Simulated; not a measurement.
# C3H11NO3Sn: a spread of methods and bases

Aim: run C3H11NO3Sn under a spread of inputs, and see what each costs and gives.

Program: an electronic-structure code, Gaussian basis. Level of theory: the settings change from run to run. These are calculated values, not measurements.

### 1 The relaxed structure

An earlier PBE0-D4 in a triple-zeta def2 set relaxation fixed the geometry. Sn takes a core potential in def2 sets; no spin-orbit term is included.

SMILES `C[O][Sn]([NH2])([O]C)[O]C`, 19 atoms, charge 0, spin multiplicity 1.

Atoms are counted from 1 here; the program's logs count them from 0.

Bond lengths: C1–O2 1.410 Å, C1–H9 1.093 Å, C1–H10 1.097 Å, C1–H11 1.097 Å, O2–Sn3 1.953 Å, Sn3–N4 2.003 Å, Sn3–O5 1.950 Å, Sn3–O7 1.942 Å, N4–H12 1.012 Å, N4–H13 1.012 Å, O5–C6 1.409 Å, C6–H14 1.093 Å, C6–H15 1.098 Å, C6–H16 1.097 Å, O7–C8 1.411 Å, C8–H17 1.093 Å, C8–H18 1.097 Å, C8–H19 1.097 Å. Angles: O2–C1–H9 108.0°, O2–C1–H10 112.1°, O2–C1–H11 112.5°, H9–C1–H10 108.0°, H9–C1–H11 108.1°, H10–C1–H11 108.0°, C1–O2–Sn3 120.4°, O2–Sn3–N4 104.5°, O2–Sn3–O5 110.8°, O2–Sn3–O7 111.0°, N4–Sn3–O5 117.0°, N4–Sn3–O7 111.9°, O5–Sn3–O7 101.8°, Sn3–N4–H12 113.9°, Sn3–N4–H13 112.0°, H12–N4–H13 108.6°, Sn3–O5–C6 119.5°, O5–C6–H14 107.8° and more.

### 2 SPW92/x2c-TZVPPall

This run has atoms shaken by 0.08 Å, a point charge of -1.00 e beside it.

File in.yaml:

```yaml
crystal:
  periodic: [false, false, false]
  atoms:
    - {symbol: C, position_ang: [-1.109113, -1.373652, 1.809114]}
    - {symbol: O, position_ang: [-1.262357, -0.407769, 0.790789]}
    - {symbol: Sn, position_ang: [0.098169, 0.328895, -0.422843]}
    - {symbol: N, position_ang: [-0.915271, 1.273486, -1.748123]}
    - {symbol: O, position_ang: [1.439502, 1.263822, 0.610298]}
    - {symbol: C, position_ang: [0.912379, 2.274737, 1.448769]}
    - {symbol: O, position_ang: [1.179594, -1.210841, -1.086733]}
    - {symbol: C, position_ang: [0.616485, -1.967871, -2.048998]}
    - {symbol: H, position_ang: [-2.019082, -1.675492, 2.250591]}
    - {symbol: H, position_ang: [-0.297417, -0.781836, 2.677891]}
    - {symbol: H, position_ang: [-0.513599, -2.141591, 1.453154]}
    - {symbol: H, position_ang: [-0.453321, 2.160094, -1.986534]}
    - {symbol: H, position_ang: [-1.961282, 1.285214, -1.606466]}
    - {symbol: H, position_ang: [1.789506, 2.780163, 2.101270]}
    - {symbol: H, position_ang: [0.537013, 3.081249, 1.121513]}
    - {symbol: H, position_ang: [0.252153, 1.982273, 2.354017]}
    - {symbol: H, position_ang: [1.546296, -2.601578, -2.545306]}
    - {symbol: H, position_ang: [0.296271, -1.296357, -2.910240]}
    - {symbol: H, position_ang: [-0.187749, -2.778792, -1.619161]}
basis:
  gaussian: {orbitals: x2c-TZVPPall, point_charges: [{charge: -1.00, position_ang: [6.029, 0.350, 0.025]}]}
hamiltonian: {xc: {name: SPW92}}
```

Started as:

```sh
dft run in.yaml --threads 4 --pin off --events-out ev --progress --plain --max-ram 66560MiB --backend cuda --devices 0, --max-vram 37GiB
```

What it wrote:

```text
Functional definition: SPW92
  name "SPW92"
  cite "Dirac, Proc. Camb. Phil. Soc. 26, 376 (1930) doi:10.1017/S0305004100016108"
  cite "Slater, Phys. Rev. 81, 385 (1951) doi:10.1103/PhysRev.81.385"
  cite "Perdew & Wang, Phys. Rev. B 45, 13244 (1992) doi:10.1103/PhysRevB.45.13244"
  exchange = slater_x
  correlation = pw_c
2365 factors; their error is unknown
mean field evaluation 1: about -178721.8565 eV, gradient 1.3e2 eV
mean field evaluation 2: about -178618.0218 eV, gradient 2.5e2 eV
mean field evaluation 4: about -178753.5210 eV, gradient 2.9e1 eV
mean field evaluation 8: about -178755.0416 eV, gradient 5.1e-1 eV
mean field evaluation 16: about -178755.0027 eV, gradient 9.1e-3 eV
mean field -178755.00273876 eV, -6569.1251861568 hartree, gradient 3.7e-5 eV, S^2 0.000000; 0 other end points of the search recorded, 0 dependent functions left out
reference -178755.00279553 eV, -6569.1251882430 hartree; 55, 55 occupied and 376, 376 virtual orbitals, 2365 factors
Total energy: -178755.00279553 eV, -6569.1251882430 hartree
Relativity: scalar
```

Wall time 12 s (1 × H100 (card shared with other runs) with 4 threads of AMD EPYC 7R13, shared host); peak host memory 0.91 GiB.

### 3 PBE0/def2-SVP

This run has coordinates scaled by 0.92, D3(BJ) with three-body dispersion.

File in.yaml:

```yaml
crystal:
  periodic: [false, false, false]
  atoms:
    - {symbol: C, position_ang: [-0.935777, -1.239449, 1.643129]}
    - {symbol: O, position_ang: [-1.217922, -0.381124, 0.712182]}
    - {symbol: Sn, position_ang: [0.077311, 0.260234, -0.355993]}
    - {symbol: N, position_ang: [-0.826206, 1.131527, -1.705663]}
    - {symbol: O, position_ang: [1.261273, 1.224193, 0.585633]}
    - {symbol: C, position_ang: [0.836131, 2.138042, 1.400800]}
    - {symbol: O, position_ang: [1.100421, -1.062697, -0.984980]}
    - {symbol: C, position_ang: [0.637248, -1.848108, -1.909269]}
    - {symbol: H, position_ang: [-1.800808, -1.548521, 2.053202]}
    - {symbol: H, position_ang: [-0.370233, -0.834833, 2.374859]}
    - {symbol: H, position_ang: [-0.451142, -2.049595, 1.286845]}
    - {symbol: H, position_ang: [-0.423518, 1.924961, -1.978349]}
    - {symbol: H, position_ang: [-1.710203, 1.311331, -1.474116]}
    - {symbol: H, position_ang: [1.635622, 2.528472, 1.869834]}
    - {symbol: H, position_ang: [0.360305, 2.890669, 0.923198]}
    - {symbol: H, position_ang: [0.211140, 1.770602, 2.103341]}
    - {symbol: H, position_ang: [1.407402, -2.384496, -2.270957]}
    - {symbol: H, position_ang: [0.219457, -1.342144, -2.675614]}
    - {symbol: H, position_ang: [-0.049321, -2.493110, -1.546191]}
basis:
  gaussian: {orbitals: def2-SVP}
hamiltonian: {xc: {name: PBE0}, dispersion: d3bjatm}
output: {forces: true}
```

Started as:

```sh
dft run in.yaml --threads 4 --pin off --events-out ev --progress --plain --max-ram 66560MiB --backend cpu
```

What it wrote (excerpt; [...] marks lines left out):

```text
Functional definition: PBE0
  name "PBE0"
  cite "Adamo & Barone, J. Chem. Phys. 110, 6158 (1999) doi:10.1063/1.478522"
  cite "Perdew, Burke & Ernzerhof, Phys. Rev. Lett. 77, 3865 (1996) doi:10.1103/PhysRevLett.77.3865"
  parent pbe
[...]
1866 factors; integrals over basis functions are off by at most 1.2e-3 eV
[...]
mean field -16727.29079109 eV, -614.7165984078 hartree, gradient 1.9e-5 eV, S^2 0.000000; 0 other end points of the search recorded, 0 dependent functions left out
[...]
reference -16727.29082451 eV, -614.7165996358 hartree; 41, 41 occupied and 138, 138 virtual orbitals, 1866 factors
Total energy: -16727.70417850 eV, -614.7317901148 hartree
Atom 0 at    -0.935777    -1.239449     1.643129 Å, force    -0.219504    -0.499426     0.652554 eV/Å
Atom 1 at    -1.217922    -0.381124     0.712182 Å, force    -5.176672     1.647339    -0.586136 eV/Å
[...]
Atom 9 at    -0.370233    -0.834833     2.374859 Å, force     2.418482     1.493119     3.291464 eV/Å
Atom 10 at    -0.451142    -2.049595     1.286845 Å, force     2.088395    -3.589026    -1.293614 eV/Å
Atom 11 at    -0.423518     1.924961    -1.978349 Å, force     2.156351     4.312929    -1.897112 eV/Å
Atom 12 at    -1.710203     1.311331    -1.474116 Å, force    -5.000954     0.885722     0.951420 eV/Å
Atom 13 at     1.635622     2.528472     1.869834 Å, force     3.211550     2.027312     2.313964 eV/Å
Atom 14 at     0.360305     2.890669     0.923198 Å, force    -2.073826     3.363170    -1.811678 eV/Å
Atom 15 at     0.211140     1.770602     2.103341 Å, force    -2.701679    -1.328283     3.141073 eV/Å
Atom 16 at     1.407402    -2.384496    -2.270957 Å, force     3.071921    -2.594784    -1.893311 eV/Å
Atom 17 at     0.219457    -1.342144    -2.675614 Å, force    -1.847657     1.960261    -3.414627 eV/Å
Atom 18 at    -0.049321    -2.493110    -1.546191 Å, force    -2.969089    -2.912873     1.293748 eV/Å
Dipole moment:    -0.315481     0.276745     0.002343 e Å
```

Wall time 4.5 s (4 threads of AMD EPYC 7R13, shared host); peak memory 0.61 GiB.

Largest force 5.633 eV/Å, dipole 2.02 D.

### 4 wB97M-V/def2-TZVPP

Options: coordinates scaled by 1.12.

File in.yaml:

```yaml
crystal:
  periodic: [false, false, false]
  atoms:
    - {symbol: C, position_ang: [-1.139207, -1.508894, 2.000331]}
    - {symbol: O, position_ang: [-1.482688, -0.463976, 0.867004]}
    - {symbol: Sn, position_ang: [0.094117, 0.316806, -0.433383]}
    - {symbol: N, position_ang: [-1.005816, 1.377511, -2.076460]}
    - {symbol: O, position_ang: [1.535462, 1.490322, 0.712944]}
    - {symbol: C, position_ang: [1.017898, 2.602834, 1.705322]}
    - {symbol: O, position_ang: [1.339643, -1.293718, -1.199106]}
    - {symbol: C, position_ang: [0.775780, -2.249871, -2.324327]}
    - {symbol: H, position_ang: [-2.192288, -1.885156, 2.499550]}
    - {symbol: H, position_ang: [-0.450718, -1.016319, 2.891132]}
    - {symbol: H, position_ang: [-0.549217, -2.495159, 1.566594]}
    - {symbol: H, position_ang: [-0.515588, 2.343430, -2.408425]}
    - {symbol: H, position_ang: [-2.081987, 1.596403, -1.794576]}
    - {symbol: H, position_ang: [1.991192, 3.078140, 2.276319]}
    - {symbol: H, position_ang: [0.438632, 3.519075, 1.123894]}
    - {symbol: H, position_ang: [0.257040, 2.155515, 2.560589]}
    - {symbol: H, position_ang: [1.713359, -2.902865, -2.764644]}
    - {symbol: H, position_ang: [0.267165, -1.633915, -3.257270]}
    - {symbol: H, position_ang: [-0.060043, -3.035091, -1.882320]}
basis:
  gaussian: {orbitals: def2-TZVPP}
hamiltonian: {xc: {name: wB97M-V}}
output: {forces: true}
```

Started as:

```sh
dft run in.yaml --threads 4 --pin off --events-out ev --progress --plain --max-ram 66560MiB --backend cuda --devices 0, --max-vram 37GiB
```

What it wrote (excerpt; [...] marks lines left out):

```text
Functional definition: wB97M-V
  name "wB97M-V"
  cite "Mardirossian & Head-Gordon, J. Chem. Phys. 144, 214110 (2016) doi:10.1063/1.4952647"
  cite "Becke, J. Chem. Phys. 107, 8554 (1997) doi:10.1063/1.475007"
  cite "Vydrov & Van Voorhis, J. Chem. Phys. 133, 244103 (2010) doi:10.1063/1.3521275"
  # Of w^i u^j: cxij and so on, Table III.
[...]
  gx(w, u) = 1 - cx + cx01*u + cx10*w
  gss(w, u) = css00 + css04*u^4 + css10*w + css20*w^2 + css43*w^4*u^3
  gos(w, u) = cos00 + cos10*w + (cos20 + cos21*u)*w^2 + (cos60 + cos61*u)*w^6
[...]
      + integral(e_c_pw_mod_opposite_spin*gos(b97_w_opposite, b97_u_opposite)) + vv10(b, c)
2229 factors; their error is unknown
546 factors; integrals over basis functions are off by at most 1.2e-5 eV
[...]
Atom 9 at    -0.450718    -1.016319     2.891132 Å, force    -1.817334    -1.133056    -2.472298 eV/Å
Atom 10 at    -0.549217    -2.495159     1.566594 Å, force    -1.563447     2.701159     0.970592 eV/Å
Atom 11 at    -0.515588     2.343430    -2.408425 Å, force    -1.589227    -3.001039     1.476842 eV/Å
Atom 12 at    -2.081987     1.596403    -1.794576 Å, force     3.616094    -0.512814    -0.584248 eV/Å
Atom 13 at     1.991192     3.078140     2.276319 Å, force    -2.436815    -1.473210    -1.699830 eV/Å
Atom 14 at     0.438632     3.519075     1.123894 Å, force     1.555439    -2.522944     1.367124 eV/Å
Atom 15 at     0.257040     2.155515     2.560589 Å, force     2.025729     1.004803    -2.360680 eV/Å
Atom 16 at     1.713359    -2.902865    -2.764644 Å, force    -2.332348     1.912507     1.381470 eV/Å
Atom 17 at     0.267165    -1.633915    -3.257270 Å, force     1.388387    -1.471769     2.572401 eV/Å
Atom 18 at    -0.060043    -3.035091    -1.882320 Å, force     2.234342     2.186746    -0.985402 eV/Å
Dipole moment:    -0.348541     0.214923    -0.022525 e Å
```

It took 12 s on 1 × H100 (card shared with other runs) with 4 threads of AMD EPYC 7R13, shared host; peak host memory 1.1 GiB.

Largest force 3.703 eV/Å, dipole 1.97 D.

(Continued in part 2 of 2.)
